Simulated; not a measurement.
# BiTe: a trial structure relaxed, part 2 of 4

Where does BiTe go from the start given, structure reported for this formula (P-3m1, No. 164)?

DFT PBE, scalar-relativistic, plane waves, PAW. Earlier steps stand in the parts before.

### Step 4. The relaxation

Input file input.yaml:

```yaml
crystal:
  lattice:
    - [4.4923733738, 0.0, 0.0]
    - [-2.2461866869, 3.890509465, 0.0]
    - [0.0, 0.0, 24.6360999732]
  atoms:
    - { symbol: Bi, position: [0.0, 0.0, 0.1267392443] }
    - { symbol: Bi, position: [0.0, 0.0, 0.8732607557] }
    - { symbol: Bi, position: [0.3333333333, 0.6666666667, 0.2911155418] }
    - { symbol: Bi, position: [0.6666666667, 0.3333333333, 0.7088844582] }
    - { symbol: Bi, position: [0.6666666667, 0.3333333333, 0.4662318812] }
    - { symbol: Bi, position: [0.3333333333, 0.6666666667, 0.5337681188] }
    - { symbol: Te, position: [0.3333333333, 0.6666666667, 0.0578035335] }
    - { symbol: Te, position: [0.6666666667, 0.3333333333, 0.9421964665] }
    - { symbol: Te, position: [0.6666666667, 0.3333333333, 0.2094840668] }
    - { symbol: Te, position: [0.3333333333, 0.6666666667, 0.7905159332] }
    - { symbol: Te, position: [0.0, 0.0, 0.3607575226] }
    - { symbol: Te, position: [0.0, 0.0, 0.6392424774] }
basis:
  ecutwfc: 420
kpoints:
  mp_grid: { grid: [12, 12, 2] }
hamiltonian:
  xc: pbe
scf:
  occupations: { method: gaussian, width: 0.01 }
output:
  forces: true
  stress: true
  eigenvalues: true
relax:
  adjacent_minimum: "off"
  f_tol: 0.01
  max_steps: 80
  cell: { stress_tol: 0.05 }
```

The run is started by

```sh
dft run input.yaml --threads 4 --pin off --max-ram 10240MiB --backend cpu --events-out ev --progress --plain --runs-dir out
```

Output:

```text
Warning: RAYON_NUM_THREADS=4 ignored (pool sized by the plan → 4); use --threads N
Engine: dft, aarch64-unknown-linux-gnu
Pseudopotentials: kind: paw
Pseudopotential: Bi, paw, valence charge 15, recommended cutoff 420 eV (normal), Bi.paw
Pseudopotential: Te, paw, valence charge 16, recommended cutoff 420 eV (normal), Te.paw
Functional definition: PBE
  parameter kappa = 0.804
  parameter beta = 0.06672455060314922
  exchange = pbe_x(kappa = kappa, mu = beta*pi^2/3)
  correlation = pbe_c(beta = beta)
Crystal: 12 atoms, lattice volume = 430.580 Å³
Basis set: ecut = 420 eV, 8429 PW (Γ), exchange–correlation on 64×64×360 points (8 copies of the dense FFT grid, shifted against one another)
Bands: 112, of which v1, the nominal top of the filled ones, is band 93 counted from 1 (92 counted from 0)
Symmetry: 12 space group operations
Space group: P-3m1 (ITA 164), of the structure as read, at distance tolerance 7.6e-5 Å
k-points: 38 of 288
Non-local potential: Bi, projectors of the file, l = 0: 2, l = 1: 2, l = 2: 2, l = 3: 2
Non-local potential: Te, projectors of the file, l = 0: 2, l = 1: 2, l = 2: 2, l = 3: 2
PAW form: soft (Blöchl's): semilocal exchange-correlation on the pseudo side does not see the compensation charge
PAW one-centre angular grid: Bi, 590 points (default); XC on 64 Gauss nodes
PAW one-centre angular grid: Te, 590 points (default); XC on 64 Gauss nodes
Initial density: superposition of atomic densities (neutral atoms: chi_scale 0, normalization atom), corrected by the library's trained network
Initial wavefunctions: pseudopotential atomic-orbital guess
Functional: x = pbe(κ = 0.804, μ = 0.2195149727645171), c = pbe(β = 0.06672455060314922)
SCF iter   1: F=—  HF=-116261.466032 eV  |F-HF|=—  |Δ(HF+E_count)|=         —  Δρ=1.38e-3  dr2=1.75e-1  ethr=1.77e-3  ⟨swp⟩=6.8  Hψ=16942  notcnv=0  defer=41
preconditioner: auto → Resta (q_TF=auto, 2.372 Å⁻¹)  ε∞=4.1  [insulator: Δε(μ)=0.089 eV  Ē_g=8.209 eV  σ=0.010 eV  W_gap=1.00  n_scr=96 (ndim 8)  ℏωp=14.5 eV  f_vac=0.020  D(μ)=0.00/eV (n_scr^D=0)  ε∞_Penn≈4.1]
SCF iter   2: F=—  HF=-116261.478241 eV  |F-HF|=—  |Δ(HF+E_count)|=   1.22e-2  Δρ=2.16e-3  dr2=8.50e-1  ethr=9.41e-5  ⟨swp⟩=2.9  Hψ=5512  notcnv=0  defer=496
preconditioner: auto → LDOS  [insulator: Δε(μ)=0.033 eV  Ē_g=8.215 eV  σ=0.010 eV  W_gap=0.83  n_scr=96 (ndim 8)  ℏωp=14.5 eV  f_vac=0.020  D(μ)=1.48/eV (n_scr^D=6)  ε∞_Penn≈4.1  β→1.0]
SCF iter   3: F=—  HF=-116261.461773 eV  |F-HF|=—  |Δ(HF+E_count)|=   1.65e-2  Δρ=1.72e-3  dr2=2.07e-1  ethr=9.41e-5  ⟨swp⟩=4.0  Hψ=5124  notcnv=0  defer=496
SCF iter   4: F=—  HF=-116261.450271 eV  |F-HF|=—  |Δ(HF+E_count)|=   1.15e-2  Δρ=7.78e-4  dr2=2.17e-2  ethr=9.41e-5  ⟨swp⟩=2.0  Hψ=4142  notcnv=0  defer=496
SCF iter   5: F=—  HF=-116261.448195 eV  |F-HF|=—  |Δ(HF+E_count)|=   2.08e-3  Δρ=2.93e-4  dr2=4.19e-3  ethr=1.17e-5  ⟨swp⟩=3.0  Hψ=4917  notcnv=0  defer=496
SCF iter   6: F=—  HF=-116261.447835 eV  |F-HF|=—  |Δ(HF+E_count)|=   3.61e-4  Δρ=6.66e-5  dr2=2.57e-5  ethr=2.25e-6  ⟨swp⟩=2.0  Hψ=4570  notcnv=0  defer=496
SCF iter   7: F=—  HF=-116261.448052 eV  |F-HF|=—  |Δ(HF+E_count)|=   2.18e-4  Δρ=2.47e-5  dr2=4.61e-6  ethr=1.38e-8  ⟨swp⟩=2.2  Hψ=6950  notcnv=0  defer=496
SCF iter   8: F=—  HF=-116261.448053 eV  |F-HF|=—  |Δ(HF+E_count)|=   1.11e-6  Δρ=9.31e-6  dr2=8.99e-7  ethr=2.48e-9  ⟨swp⟩=2.6  Hψ=6690  notcnv=0  defer=496
SCF iter   9: F=—  HF=-116261.448053 eV  |F-HF|=—  |Δ(HF+E_count)|=   4.32e-8  Δρ=4.19e-6  dr2=1.43e-7  ethr=4.83e-10  ⟨swp⟩=2.0  Hψ=4661  notcnv=0  defer=496
SCF iter  10: F=-116261.448053 eV  HF=-116261.448053 eV  |F-HF|=6.65e-9  |Δ(HF+E_count)|=   2.26e-8  Δρ=1.67e-6  dr2=6.98e-9  ethr=5.38e-11  ⟨swp⟩=11.6  Hψ=22048  notcnv=0
SCF 1 converged in 10 iterations: F = -116261.448053 eV  dr2 = 6.98e-9
relax step   1: F+E_penalty+E_count = -116261.44805347 eV  Δ(F+E_penalty+E_count) = +0.000e0 eV  max|allowed force component| = 3.779e-2 eV/Å  Δτ_max = 0.0000 Å  P = +0.050 GPa  Ω = 430.580 Å³  (10 SCF iters, dr2 threshold 1.00e-7 eV, accepted)
[... 14 lines left out ...]
relax step   2: F+E_penalty+E_count = -116261.45065484 eV  Δ(F+E_penalty+E_count) = -2.601e-3 eV  max|allowed force component| = 6.387e-2 eV/Å  Δτ_max = 0.0155 Å  P = +0.011 GPa  Ω = 431.539 Å³  energy of the carried Pulay correction = -1.582e-4 eV  (7 SCF iters, dr2 threshold 8.92e-8 eV, accepted)
[... 13 lines left out ...]
relax step   3: F+E_penalty+E_count = -116261.45355928 eV  Δ(F+E_penalty+E_count) = -2.904e-3 eV  max|allowed force component| = 3.231e-2 eV/Å  Δτ_max = 0.0750 Å  P = +0.013 GPa  Ω = 434.947 Å³  energy of the carried Pulay correction = -7.179e-4 eV  (7 SCF iters, dr2 threshold 2.55e-7 eV, accepted)
[... 12 lines left out ...]
relax step   4: F+E_penalty+E_count = -116261.45341674 eV  Δ(F+E_penalty+E_count) = +1.425e-4 eV  max|allowed force component| = 3.514e-2 eV/Å  Δτ_max = 0.0109 Å  P = -0.070 GPa  Ω = 436.294 Å³  energy of the carried Pulay correction = -9.380e-4 eV  (7 SCF iters, dr2 threshold 6.53e-8 eV, accepted)
[... 11 lines left out ...]
relax step   5: F+E_penalty+E_count = -116261.45392058 eV  Δ(F+E_penalty+E_count) = -5.038e-4 eV  max|allowed force component| = 8.777e-3 eV/Å  Δτ_max = 0.0060 Å  P = +0.010 GPa  Ω = 435.699 Å³  energy of the carried Pulay correction = -8.409e-4 eV  (6 SCF iters, dr2 threshold 7.72e-8 eV, accepted)
[... 12 lines left out ...]
relax step   6: F+E_penalty+E_count = -116261.45474731 eV  Δ(F+E_penalty+E_count) = -8.267e-4 eV  max|allowed force component| = 8.695e-3 eV/Å  Δτ_max = 0.0000 Å  P = +0.009 GPa  Ω = 435.699 Å³  stress off target by 1.19e-2 GPa  SCF on the basis re-selected at this cell (its energy is not comparable with the rows above)  (7 SCF iters)
basis re-selected at this cell: Δ(F+E_penalty+E_count) = -8.267e-4 eV, ΔP = -0.001 GPa vs the last step (what re-selecting the basis moved, of the pressure what is left beyond the Pulay correction that the steps carried, after the strain that the cell walked since its last selection, with what the two solves' SCF thresholds leave and, on support functions, any second-order correction that the steps lacked; it is no measure of the basis error at this ecutwfc). The dense FFT grid was sized anew with the basis: this SCF ran on 30×30×180 points, the steps before it on 32×32×180, so part of this shift can come from that change (see relax.cell in the input reference). This SCF's stress stands 1.19e-2 GPa from its target on what of the cell is left free (relax.cell.stress_tol is 5.00e-2 GPa) and its largest allowed force component is 8.69e-3 eV/Å (relax.f_tol is 1.00e-2 eV/Å): within both
SCF converged after 7 iterations
Free energy (F): -116261.454747 eV
Harris-Foulkes:  -116261.454747 eV  (|F-HF|=1.46e-11)
Internal energy: -116261.454658 eV  (E = F + TS)
E sigma→0 (E₀):  -116261.454703 eV
Entropy (-TS):   -0.000089 eV (-0.007 meV/atom)
Fermi energy:    8.621315 eV
--- Per-component energies (eV) ---
  E_band       = -2353.263564
  E_kinetic    = 2887.183038
  E_local      = -17897.627669  (includes V_loc(G=0)·N_el)
  E_nonlocal   = 1501.734239
  E_hartree    = 8319.144679
  E_xc         = -1651.875500
  E_vxc        = -1487.303620  (∫ρ·V_xc dr)
  E_paw        = -91951.462245  (= ΣΔE_a)
  E_vpaw       = -3995.535033  (= ΣTr[D̂ρ^β])
  E_aug_tail   = -0.003815  (compensation charges beyond the density's cutoff)
  E_ewald      = -17468.547383
  E_smearing   = -0.000089  (= −TS)
  E_closure    = 0.000000  (closes the sum)
  Σ components = -116261.454747   (vs F -116261.454747, Δ=0.00e0)
--- Forces (eV/Å), atoms counted from 1 ---
  atom   1  Bi    -0.00000000    -0.00000000    -0.00869480
  atom   2  Bi     0.00000000     0.00000000     0.00869480
  atom   3  Bi     0.00000000     0.00000000    -0.00000486
  atom   4  Bi    -0.00000000    -0.00000000     0.00000486
  atom   5  Bi     0.00000000     0.00000000    -0.00120761
  atom   6  Bi    -0.00000000    -0.00000000     0.00120761
  atom   7  Te    -0.00000000     0.00000000     0.00118592
  atom   8  Te     0.00000000    -0.00000000    -0.00118592
  atom   9  Te    -0.00000000     0.00000000     0.00650794
  atom  10  Te     0.00000000    -0.00000000    -0.00650794
  atom  11  Te     0.00000000    -0.00000000    -0.00044427
  atom  12  Te    -0.00000000     0.00000000     0.00044427
  max |Σ_I F_I| component: 1.29e-17 eV/Å
--- Stress (GPa, compression-positive) ---
        0.011948      -0.000000       0.000000
        0.000000       0.011948       0.000000
        0.000000       0.000000       0.004294
  P = ⅓ Tr σ = 0.0094 GPa (0.094 kbar)
--- Band table (eV; the first three rows and the last of 38) ---
  k-point 0: bands = ["-28.2551", "-28.2551", "-28.2551", "-28.2551", "-28.2514", "-28.2514", "-28.2514", "-28.2514", "-28.2497", "-28.2497", "-28.1949", "-28.1949", "-28.1947", "-28.1947", "-28.1791", "-28.1791", "-28.1780", "-28.1780", "-28.1719", "-28.1718", "-28.0755", "-28.0755", "-28.0702", "-28.0702", "-28.0702", "-28.0702", "-28.0456", "-28.0456", "-28.0456", "-28.0456", "-14.8092", "-14.8092", "-14.8092", "-14.8092", "-14.8017", "-14.8016", "-14.7989", "-14.7989", "-14.7989", "-14.7989", "-14.7850", "-14.7850", "-14.7850", "-14.7850", "-14.7790", "-14.7790", "-14.7754", "-14.7754", "-14.7754", "-14.7754", "-13.9435", "-13.9435", "-13.8231", "-13.8231", "-13.8188", "-13.6805", "-13.6671", "-13.6671", "-13.5765", "-13.5765", "-4.6286", "-4.5920", "-4.1987", "-4.1038", "-3.5051", "-2.5478", "-2.5276", "-0.9262", "-0.9104", "0.0770", "0.1471", "0.6450", "6.0190", "6.3235", "6.3881", "6.5888", "6.5888", "6.6087", "6.6087", "6.7811", "6.7811", "6.8054", "6.8439", "6.8439", "6.9461", "7.3197", "7.3197", "7.3907", "7.3907", "7.9689", "8.3063", "8.3063", "8.4726", "8.6737", "9.2159", "9.2159", "9.2470", "9.2470", "9.3551", "9.7845", "10.1517", "10.1744", "10.1744", "10.1988", "10.1988", "10.3737", "11.0349", "11.0349", "13.3243", "13.3889", "14.0258", "14.0434"]
[... 3 lines left out ...]
--- Relaxed structure (5 steps of the walk, 5 accepted, 1 SCFs on fresh bases) ---
  F+E_penalty+E_count = -116261.45474731 eV   max|allowed force component| = 8.695e-3 eV/Å   (the final SCF, on the basis selected at the relaxed cell)
  cell:  # Å, volume = 435.6994 Å³
    - [4.478975340630658, 6.063043952578949e-34, 4.977232956623858e-18]
    - [-2.239487670315329, 3.8789064279102092, -2.488616478311926e-18]
    - [2.729506176497985e-17, -5.445608855397998e-33, 25.078352651600913]
  atoms:
    - { symbol: Bi, position: [1.2345750722323098e-18, -9.178733883943957e-35, 0.1297808465424105] }
    - { symbol: Bi, position: [-1.2345750722323102e-18, 4.022141814312512e-35, 0.8702191534575893] }
    - { symbol: Bi, position: [0.33333333333333337, 0.6666666666666667, 0.2918626101404533] }
    - { symbol: Bi, position: [0.6666666666666666, 0.33333333333333337, 0.7081373898595466] }
    - { symbol: Bi, position: [0.6666666666666666, 0.33333333333333337, 0.4666476976506548] }
    - { symbol: Bi, position: [0.33333333333333337, 0.6666666666666667, 0.533352302349345] }
    - { symbol: Te, position: [0.33333333333333337, 0.6666666666666667, 0.06204754698748871] }
    - { symbol: Te, position: [0.6666666666666666, 0.33333333333333337, 0.9379524530125114] }
    - { symbol: Te, position: [0.6666666666666666, 0.33333333333333337, 0.21128039620370437] }
    - { symbol: Te, position: [0.33333333333333337, 0.6666666666666667, 0.7887196037962957] }
    - { symbol: Te, position: [-6.448128215870889e-20, 2.712367428626135e-34, 0.36059866112869815] }
    - { symbol: Te, position: [6.44812821587085e-20, -1.907939065763631e-34, 0.6394013388713018] }
```

It took 3.4 min on 4 threads of Arm Neoverse V1, shared host; peak memory 2 GiB.

Step by step:

| step | E - E(step 1) (eV/cell) | largest force component (eV/Å) | pressure (GPa) | volume (Å³) |
| --- | --- | --- | --- | --- |
| 1 | 0.0000 | 0.0378 | 0.05 | 430.58 |
| 2 | -0.0026 | 0.0639 | 0.01 | 431.54 |
| 3 | -0.0055 | 0.0323 | 0.01 | 434.95 |
| 4 | -0.0054 | 0.0351 | -0.07 | 436.29 |
| 5 | -0.0059 | 0.0088 | 0.01 | 435.70 |
| 6 | -0.0067 | 0.0087 | 0.01 | 435.70 |

Step 1 is the start. Step 6 repeats the geometry before it on a plane-wave basis chosen anew for that cell, so its energy need not be comparable with the rows above.

|  | before | after | change |
| --- | --- | --- | --- |
| a (Å) | 4.492 | 4.479 | -0.3 % |
| b (Å) | 4.492 | 4.479 | -0.3 % |
| c (Å) | 24.636 | 25.078 | +1.8 % |
| volume (Å³/atom) | 35.88 | 36.31 | +1.2 % |
| shortest distance (Å) | 3.081 | 3.080 | -0.1 % |
| space group (0.01 Å) | P-3m1 | P-3m1 | same |

The run keeps the 12 symmetry operations of the start, so it could not have lowered the symmetry.

(Continued in part 3 of 4.)
